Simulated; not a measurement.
# AlBGeH+ (singlet): one geometry, many settings

What do other methods and options give for AlBGeH+ (singlet) at this geometry, and how long do they take?

Computed with an electronic-structure code, Gaussian basis. Level: the settings change from run to run.

18 further runs of the same task are left out: 7 that didn't finish, 11 set aside as unsound or not needed.

**1. What is computed**

The geometry is a PBE0/def2-TZVP stationary point (not a proven minimum) of the parent state, kept for this charge and spin. No spin-orbit coupling is included. The filled d shell of Ge may be among the frozen orbitals whatever the setting's name suggests; the logs give the count.

4 atoms, charge 1, spin multiplicity 1.

Atoms are counted from 1 here; the program's logs count them from 0.

Bond lengths: Al1–Ge2 2.506 Å, Al1–B3 2.016 Å, Al1–H4 1.583 Å, Ge2–B3 1.894 Å. Angles: Ge2–Al1–B3 48.0°, Ge2–Al1–H4 155.3°, B3–Al1–H4 156.6°, Al1–Ge2–B3 52.3°, Al1–B3–Ge2 79.6°.

As a file:

```xyz
4
AlBGeH
Al    0.00000   -0.15169    1.75002
Ge    0.00000   -0.13420   -0.75565
B     0.00000    1.35691    0.41283
H     0.00000   -0.82210    3.18383
```

**2. CISD/STO-3G**

Input file in.yaml:

```yaml
crystal:
  periodic: [false, false, false]
  atoms:
    - {symbol: Al, position_ang: [0.000000, -0.151695, 1.750022]}
    - {symbol: Ge, position_ang: [0.000000, -0.134195, -0.755651]}
    - {symbol: B, position_ang: [0.000000, 1.356911, 0.412828]}
    - {symbol: H, position_ang: [0.000000, -0.822105, 3.183825]}
basis:
  gaussian: {orbitals: STO-3G}
total_charge: 1
correlation: {active_space: {ras: {orbitals: [5, 0, 8], electrons: 10, max_holes: 2, max_particles: 2}, fixed_orbitals: true}}
```

On the command line:

```sh
$ dft run in.yaml --threads 1 --pin off --events-out ev --progress --plain --max-ram 2393MiB
```

What it wrote:

```text
Functional definition: HF
  name "HF"
  cite "Fock, Z. Phys. 61, 126 (1930) doi:10.1007/BF01340294"
  parent pbe
  exchange = exact_x
  correlation = 0
349 factors; integrals over basis functions are off by at most 1.6e-4 eV
mean field evaluation 1: about -63002.8520 eV, gradient 1.2e1 eV
mean field evaluation 2: about -63002.8605 eV, gradient 1.2e1 eV
mean field evaluation 4: about -63003.7871 eV, gradient 2.0e0 eV
mean field evaluation 8: about -63003.8759 eV, gradient 8.5e-2 eV
mean field evaluation 16: about -63003.8752 eV, gradient 3.5e-4 eV
mean field evaluation 32: about -63003.8758 eV, gradient 3.3e-2 eV
mean field evaluation 64: about -63003.8683 eV, gradient 3.8e-1 eV
mean field evaluation 96: about -63003.8755 eV, gradient 2.3e-2 eV
mean field -63003.87574329 eV, -2315.3497280050 hartree, gradient 1.5e-7 eV, S^2 0.000000; 10 other end points of the search recorded, 0 dependent functions left out
reference -63003.87574329 eV, -2315.3497280050 hartree; 25, 25 occupied and 8, 8 virtual orbitals, 349 factors
state -63007.61958044 eV, -2315.4873114826 hartree
Total energy: -63007.61958044 eV, -2315.4873114826 hartree
```

It took 1.1 s on 1 thread of Arm Neoverse V1, shared host.

From the report: 2,241 determinants.

**3. MRCISD+Q(8,4)/STO-3G**

in.yaml: that of step 2 with these lines changed.

```diff
@@ -10,2 +10,3 @@
 total_charge: 1
-correlation: {active_space: {ras: {orbitals: [5, 0, 8], electrons: 10, max_holes: 2, max_particles: 2}, fixed_orbitals: true}}
+correlation: {method: fic_mrcisd_q, electrons: valence, active_space: {window: {electrons: 8, orbitals: 4}}}
+scf: {lower_state_search: full}
```

Launched as before.

What it wrote (excerpt; [...] marks lines left out):

```text
Functional definition: HF
  name "HF"
  cite "Fock, Z. Phys. 61, 126 (1930) doi:10.1007/BF01340294"
  parent pbe
[...]
349 factors; integrals over basis functions are off by at most 1.6e-4 eV
[...]
mean field -63003.87574329 eV, -2315.3497280050 hartree, gradient 4.5e-6 eV, S^2 0.000000; 10 other end points of the search recorded, 0 dependent functions left out; unrestricted orbitals would lower it
reference -63003.87520590 eV, -2315.3497082563 hartree; 25, 25 occupied and 8, 8 virtual orbitals, 349 factors
state -63003.87574329 eV, -2315.3497280050 hartree
contracted CI cycle   1: correlation 0.00000000 eV, 0.0000000000 hartree, residual 1.20e1 eV
contracted CI cycle   2: correlation -3.84995866 eV, -0.1414833713 hartree, residual 3.49e0 eV
contracted CI cycle   3: correlation -4.25362173 eV, -0.1563177154 hartree, residual 1.62e0 eV
contracted CI cycle   4: correlation -4.34147018 eV, -0.1595460864 hartree, residual 8.47e-1 eV
[...]
contracted CI cycle   7: correlation -4.37003089 eV, -0.1605956730 hartree, residual 1.07e-1 eV
contracted CI cycle   8: correlation -4.37041423 eV, -0.1606097607 hartree, residual 5.98e-2 eV
contracted CI cycle   9: correlation -4.37055133 eV, -0.1606147988 hartree, residual 3.89e-2 eV
contracted CI cycle  10: correlation -4.37059963 eV, -0.1606165738 hartree, residual 1.95e-2 eV
contracted CI cycle  11: correlation -4.37061153 eV, -0.1606170114 hartree, residual 9.59e-3 eV
contracted CI cycle  12: correlation -4.37061375 eV, -0.1606170927 hartree, residual 5.11e-3 eV
contracted CI cycle  13: correlation -4.37061444 eV, -0.1606171182 hartree, residual 2.33e-3 eV
contracted CI cycle  14: correlation -4.37061463 eV, -0.1606171251 hartree, residual 1.29e-3 eV
state -63003.87574329 eV, -2315.3497280050 hartree; corrected -63009.05675349 eV, -2315.5401266180 hartree
WARN: 4 active orbitals are nearly empty or full. The corrections depend on them more than the energy does, and are more stable in an active space without them
Total energy: -63009.05675349 eV, -2315.5401266180 hartree
```

Wall time 3.4 s (1 thread of Arm Neoverse V1, shared host).

From the report: 1 determinant; active occupations 2.00, 2.00, 2.00, 2.00. The report marks this result as in doubt.

**4. MP2 on RHF/cc-pVDZ**

in.yaml: that of step 3 with these lines changed.

```diff
@@ -8,5 +8,7 @@
 basis:
-  gaussian: {orbitals: STO-3G}
+  gaussian: {orbitals: cc-pVDZ, fitting: {mean_field: def2-universal-jkfit}}
 total_charge: 1
-correlation: {method: fic_mrcisd_q, electrons: valence, active_space: {window: {electrons: 8, orbitals: 4}}}
-scf: {lower_state_search: full}
+magnetization: {spin_polarized: false}
+correlation: {method: mp2, electrons: valence}
+accuracy: high
+scf: {lower_state_search: off}
```

Same command.

What it wrote (excerpt; [...] marks lines left out):

```text
Functional definition: HF
  name "HF"
  cite "Fock, Z. Phys. 61, 126 (1930) doi:10.1007/BF01340294"
  parent pbe
[...]
487 factors; integrals over basis functions are off by at most 3.8e-1 eV
[...]
mean field -63731.86417496 eV, -2342.1028094206 hartree, gradient 2.1e-8 eV, S^2 0.000000; 0 other end points of the search recorded, 0 dependent functions left out
15 core orbitals not correlated: weight in the atoms' cores, before any rotation towards them, 1.000 or more for the frozen orbitals, at most 0.000 for the correlated occupied ones
reference -63731.86417496 eV, -2342.1028094206 hartree; 10, 10 occupied and 39, 39 virtual orbitals, 487 factors
second order -6.40410850 eV of doubles, -0.00000000 eV of singles
Total energy: -63738.26828346 eV, -2342.3381560673 hartree
Checks for a lower state left out: stability, starts, cluster_reference, orbital_swaps, neighbouring_geometries, increment
```

It took 0.39 s on 1 thread of Arm Neoverse V1, shared host.

**5. CCSDT(Q)/B/STO-3G**

in.yaml: that of step 4 with these lines changed.

```diff
@@ -8,7 +8,7 @@
 basis:
-  gaussian: {orbitals: cc-pVDZ, fitting: {mean_field: def2-universal-jkfit}}
+  gaussian: {orbitals: STO-3G}
 total_charge: 1
 magnetization: {spin_polarized: false}
-correlation: {method: mp2, electrons: valence}
-accuracy: high
-scf: {lower_state_search: off}
+hamiltonian: {xc: {name: PBE0}}
+correlation: {method: ccsdt_q_b, electrons: outside_noble_gas}
+scf: {omitted_lower_state_checks: [cluster_reference]}
```

Launched as before.

What it wrote (excerpt; [...] marks lines left out):

```text
Functional definition: PBE0
  name "PBE0"
  cite "Adamo & Barone, J. Chem. Phys. 110, 6158 (1999) doi:10.1063/1.478522"
  cite "Perdew, Burke & Ernzerhof, Phys. Rev. Lett. 77, 3865 (1996) doi:10.1103/PhysRevLett.77.3865"
  parent pbe
[...]
502 factors; integrals over basis functions are off by at most 3.4e-8 eV
[...]
mean field -63047.72601392 eV, -2316.9611957281 hartree, gradient 3.4e-6 eV, S^2 0.000000; 3 other end points of the search recorded, 0 dependent functions left out; unrestricted orbitals would lower it
20 core orbitals not correlated: weight in the atoms' cores, before any rotation towards them, 0.549 or more for the frozen orbitals, at most 0.408 for the correlated occupied ones
reference -63002.67219167 eV, -2315.3054982987 hartree; 5, 5 occupied and 8, 8 virtual orbitals, 502 factors
second order -4.69545377 eV of doubles, -0.10939098 eV of singles
cycle   1  -4.41827493 eV  change    3.8e-1 eV  update   1.6e-1
[...]
cycle  24  -5.34832471 eV  change    5.7e-7 eV  update   8.8e-7
perturbative correction -0.06084521 eV, -0.0022360201 hartree
Total energy: -63008.08136158 eV, -2315.5042816266 hartree
Checks for a lower state left out: cluster_reference
```

Run time: 2.1 s. Hardware: 1 thread of Arm Neoverse V1, shared host.

From the report: correlation -5.4092 eV; T1 0.018; largest double amplitude 0.18. The orbitals are Kohn-Sham ones, so correlation energy and T1 don't compare with those on Hartree-Fock orbitals.

**6. CCSD(T)/def2-mTZVP**

in.yaml: that of step 5 with these lines changed.

```diff
@@ -8,7 +8,6 @@
 basis:
-  gaussian: {orbitals: STO-3G}
+  gaussian: {orbitals: def2-mTZVP}
 total_charge: 1
 magnetization: {spin_polarized: false}
-hamiltonian: {xc: {name: PBE0}}
-correlation: {method: ccsdt_q_b, electrons: outside_noble_gas}
-scf: {omitted_lower_state_checks: [cluster_reference]}
+hamiltonian: {xc: {name: PBE}}
+correlation: {method: ccsd_t, electrons: outside_noble_gas}
```

Same command.

What it wrote (excerpt; [...] marks lines left out):

```text
Functional definition: PBE
  name "PBE"
  cite "Perdew, Burke & Ernzerhof, Phys. Rev. Lett. 77, 3865 (1996) doi:10.1103/PhysRevLett.77.3865"
  parent pbe
[...]
740 factors; integrals over basis functions are off by at most 1.0e-3 eV
[...]
mean field -63782.89261055 eV, -2343.9780698403 hartree, gradient 8.5e-6 eV, S^2 0.000000; 7 other end points of the search recorded, 0 dependent functions left out; unrestricted orbitals would lower it
unrestricted determinant -63733.55185206 eV, -2342.1648304100 hartree, S^2 1.1739
20 core orbitals not correlated: weight in the atoms' cores, before any rotation towards them, 0.999 or more for the frozen orbitals, at most 0.000 for the correlated occupied ones
reference -63731.43098930 eV, -2342.0868901412 hartree; 5, 5 occupied and 55, 55 virtual orbitals, 740 factors
second order -6.57590662 eV of doubles, -0.45382772 eV of singles
cycle   1  -6.38486449 eV  change    6.3e-1 eV  update   1.5e-1
[...]
cycle  14  -6.96783367 eV  change   -9.1e-6 eV  update   1.1e-5
perturbative correction -0.57448667 eV, -0.0211119959 hartree
Total energy: -63738.97330964 eV, -2342.3640653013 hartree
```

Wall time 10 s (1 thread of Arm Neoverse V1, shared host).

From the report: correlation -7.5423 eV; T1 0.024; largest double amplitude 0.12. The orbitals are Kohn-Sham ones, so correlation energy and T1 don't compare with those on Hartree-Fock orbitals.

**7. CISD/cc-pVDZ**

in.yaml: that of step 6 with these lines changed.

```diff
@@ -8,6 +8,6 @@
 basis:
-  gaussian: {orbitals: def2-mTZVP}
+  gaussian: {orbitals: cc-pVDZ}
 total_charge: 1
-magnetization: {spin_polarized: false}
-hamiltonian: {xc: {name: PBE}}
-correlation: {method: ccsd_t, electrons: outside_noble_gas}
+correlation: {active_space: {ras: {orbitals: [10, 0, 39], electrons: 20, max_holes: 2, max_particles: 2}, fixed_orbitals: true}}
+scf: {lower_state_search: off}
+output: {forces: true}
```

The command is unchanged.

What it wrote (excerpt; [...] marks lines left out):

```text
Functional definition: HF
  name "HF"
  cite "Fock, Z. Phys. 61, 126 (1930) doi:10.1007/BF01340294"
  parent pbe
[...]
686 factors; integrals over basis functions are off by at most 6.9e-4 eV
[...]
mean field -63731.86552045 eV, -2342.1028588667 hartree, gradient 8.1e-6 eV, S^2 0.000000; 0 other end points of the search recorded, 0 dependent functions left out
reference -63731.86552045 eV, -2342.1028588667 hartree; 25, 25 occupied and 39, 39 virtual orbitals, 686 factors
state -63738.12289687 eV, -2342.3328132085 hartree
[...]
Total energy: -63738.12289687 eV, -2342.3328132085 hartree
Atom 0 at     0.000000    -0.151695     1.750022 Å, force     0.000000    -1.679175     1.893833 eV/Å
Atom 1 at     0.000000    -0.134195    -0.755651 Å, force    -0.000000     0.395251    -0.016590 eV/Å
Atom 2 at     0.000000     1.356911     0.412828 Å, force     0.000000     1.080566    -1.561233 eV/Å
Atom 3 at     0.000000    -0.822105     3.183825 Å, force     0.000000     0.203359    -0.316010 eV/Å
Dipole moment:     0.000000    -0.053177     0.483513 e Å
Checks for a lower state left out: starts, cluster_reference, orbital_swaps, neighbouring_geometries, increment
```

It took 9 s on 1 thread of Arm Neoverse V1, shared host; peak memory 0.28 GiB.

From the report: 111,925 determinants.

**8. CISD/cc-pVDZ**

in.yaml: that of step 7 with these lines changed.

```diff
@@ -10,4 +10,5 @@
 total_charge: 1
+hamiltonian: {pseudopotentials: {relativity: none}}
 correlation: {active_space: {ras: {orbitals: [10, 0, 39], electrons: 20, max_holes: 2, max_particles: 2}, fixed_orbitals: true}}
-scf: {lower_state_search: off}
+accuracy: high
 output: {forces: true}
```

Launched as before.

What it wrote (excerpt; [...] marks lines left out):

```text
Functional definition: HF
  name "HF"
  cite "Fock, Z. Phys. 61, 126 (1930) doi:10.1007/BF01340294"
  parent pbe
[...]
1351 factors; integrals over basis functions are off by at most 4.4e-9 eV
[...]
mean field -63731.86561163 eV, -2342.1028622173 hartree, gradient 2.7e-8 eV, S^2 0.000000; 7 other end points of the search recorded, 0 dependent functions left out
reference -63731.86561163 eV, -2342.1028622173 hartree; 25, 25 occupied and 39, 39 virtual orbitals, 1351 factors
state -63738.12298926 eV, -2342.3328166040 hartree
[...]
Total energy: -63738.12298926 eV, -2342.3328166040 hartree
Atom 0 at     0.000000    -0.151695     1.750022 Å, force     0.000000    -1.679149     1.893796 eV/Å
Atom 1 at     0.000000    -0.134195    -0.755651 Å, force    -0.000000     0.395315    -0.016514 eV/Å
Atom 2 at     0.000000     1.356911     0.412828 Å, force     0.000000     1.080461    -1.561246 eV/Å
Atom 3 at     0.000000    -0.822105     3.183825 Å, force    -0.000000     0.203372    -0.316036 eV/Å
Dipole moment:    -0.000000    -0.053174     0.483509 e Å
```

Run time: 15 s. Hardware: 1 thread of Arm Neoverse V1, shared host; peak memory 0.3 GiB.

From the report: 111,925 determinants.

**9. CCSDT on UHF/STO-3G**

Input file in.yaml:

```yaml
crystal:
  periodic: [false, false, false]
  atoms:
    - {symbol: Al, position_ang: [0.000000, -0.151695, 1.750022]}
    - {symbol: Ge, position_ang: [0.000000, -0.134195, -0.755651]}
    - {symbol: B, position_ang: [0.000000, 1.356911, 0.412828]}
    - {symbol: H, position_ang: [0.000000, -0.822105, 3.183825]}
basis:
  gaussian: {orbitals: STO-3G, fitting: {mean_field: def2-universal-jkfit}}
total_charge: 1
magnetization: {spin_polarized: true, initial_magnetization: 0}
correlation: {method: ccsdt, electrons: valence}
scf: {omitted_lower_state_checks: [cluster_reference]}
```

The command is unchanged.

What it wrote (excerpt; [...] marks lines left out):

```text
Functional definition: HF
  name "HF"
  cite "Fock, Z. Phys. 61, 126 (1930) doi:10.1007/BF01340294"
  parent pbe
[...]
487 factors; integrals over basis functions are off by at most 1.6e-2 eV
[...]
mean field -63005.22385455 eV, -2315.3992701802 hartree, gradient 1.6e-6 eV, S^2 1.156196; 17 other end points of the search recorded, 0 dependent functions left out
15 core orbitals not correlated: weight in the atoms' cores, before any rotation towards them, 0.999 or more for the frozen orbitals, at most 0.000 for the correlated occupied ones
reference -63005.22385455 eV, -2315.3992701802 hartree; 10, 10 occupied and 8, 8 virtual orbitals, 487 factors
second order -2.63502269 eV of doubles, -0.00000000 eV of singles
cycle   1  -3.08237982 eV  change   -4.5e-1 eV  update   1.2e-1
[...]
cycle  73  -4.07293558 eV  change    2.9e-7 eV  update   9.0e-7
Total energy: -63009.29679013 eV, -2315.5489478020 hartree
Checks for a lower state left out: cluster_reference
```

Run time: 11 s. Hardware: 1 thread of Arm Neoverse V1, shared host.

From the report: ⟨S²⟩ of the determinant 1.156 (pure singlet: 0.00); correlation -4.0729 eV; T1 0.114; largest double amplitude 0.20. The determinant is far from a pure spin state, so its energy mixes those of several spin states (harmless only where they are near-degenerate, as at dissociation).

**10. MP2 on UHF/cc-pVDZ**

in.yaml: that of step 9 with these lines changed.

```diff
@@ -8,6 +8,5 @@
 basis:
-  gaussian: {orbitals: STO-3G, fitting: {mean_field: def2-universal-jkfit}}
+  gaussian: {orbitals: cc-pVDZ}
 total_charge: 1
 magnetization: {spin_polarized: true, initial_magnetization: 0}
-correlation: {method: ccsdt, electrons: valence}
-scf: {omitted_lower_state_checks: [cluster_reference]}
+correlation: {method: mp2, electrons: outside_noble_gas}
```

The command is unchanged.

What it wrote (excerpt; [...] marks lines left out):

```text
Functional definition: HF
  name "HF"
  cite "Fock, Z. Phys. 61, 126 (1930) doi:10.1007/BF01340294"
  parent pbe
[...]
686 factors; integrals over basis functions are off by at most 6.9e-4 eV
[...]
mean field -63732.85198811 eV, -2342.1391108845 hartree, gradient 8.0e-10 eV, S^2 1.169296; 16 other end points of the search recorded, 0 dependent functions left out
20 core orbitals not correlated: weight in the atoms' cores, before any rotation towards them, 0.999 or more for the frozen orbitals, at most 0.001 for the correlated occupied ones
reference -63732.85198811 eV, -2342.1391108845 hartree; 5, 5 occupied and 39, 39 virtual orbitals, 686 factors
second order -4.49640996 eV of doubles, -0.00000000 eV of singles
Total energy: -63737.34839808 eV, -2342.3043509029 hartree
```

Wall time 15 s (1 thread of Arm Neoverse V1, shared host).

From the report: ⟨S²⟩ of the determinant 1.169 (pure singlet: 0.00). The determinant is far from a pure spin state, so its energy mixes those of several spin states (harmless only where they are near-degenerate, as at dissociation).

**11. All runs side by side**

 † marks a result that the program doubts.

```csv
level,correlated,functions,energy (eV),time
CISD/STO-3G,outside noble gas,33,-63007.6196,1.1 s
"MRCISD+Q(8,4)/STO-3G †",valence,33,-63009.0568,3.4 s
MP2 on RHF/cc-pVDZ,valence,64,-63738.2683,0.39 s
CCSDT(Q)/B/STO-3G (on PBE0 orbitals),outside noble gas,33,-63008.0814,2.1 s
CCSD(T)/def2-mTZVP (on PBE orbitals),outside noble gas,80,-63738.9733,10 s
CISD/cc-pVDZ,valence,64,-63738.1229,9 s
CISD/cc-pVDZ,valence,64,-63738.1230,15 s
CCSDT on UHF/STO-3G,valence,33,-63009.2968,11 s
MP2 on UHF/cc-pVDZ,outside noble gas,64,-63737.3484,15 s
```

**12. Summary of results**

| quantity | value |
| --- | --- |
| runs | 9 |
| quickest | MP2 on RHF/cc-pVDZ, 0.39 s |
| slowest | CISD/cc-pVDZ, 15 s |

What this shows: Total energies in different bases, with other cores or another treatment of relativity can't be set against each other. CISD/cc-pVDZ took 39 times as long as MP2 on RHF/cc-pVDZ; the jobs differ in more than the method.
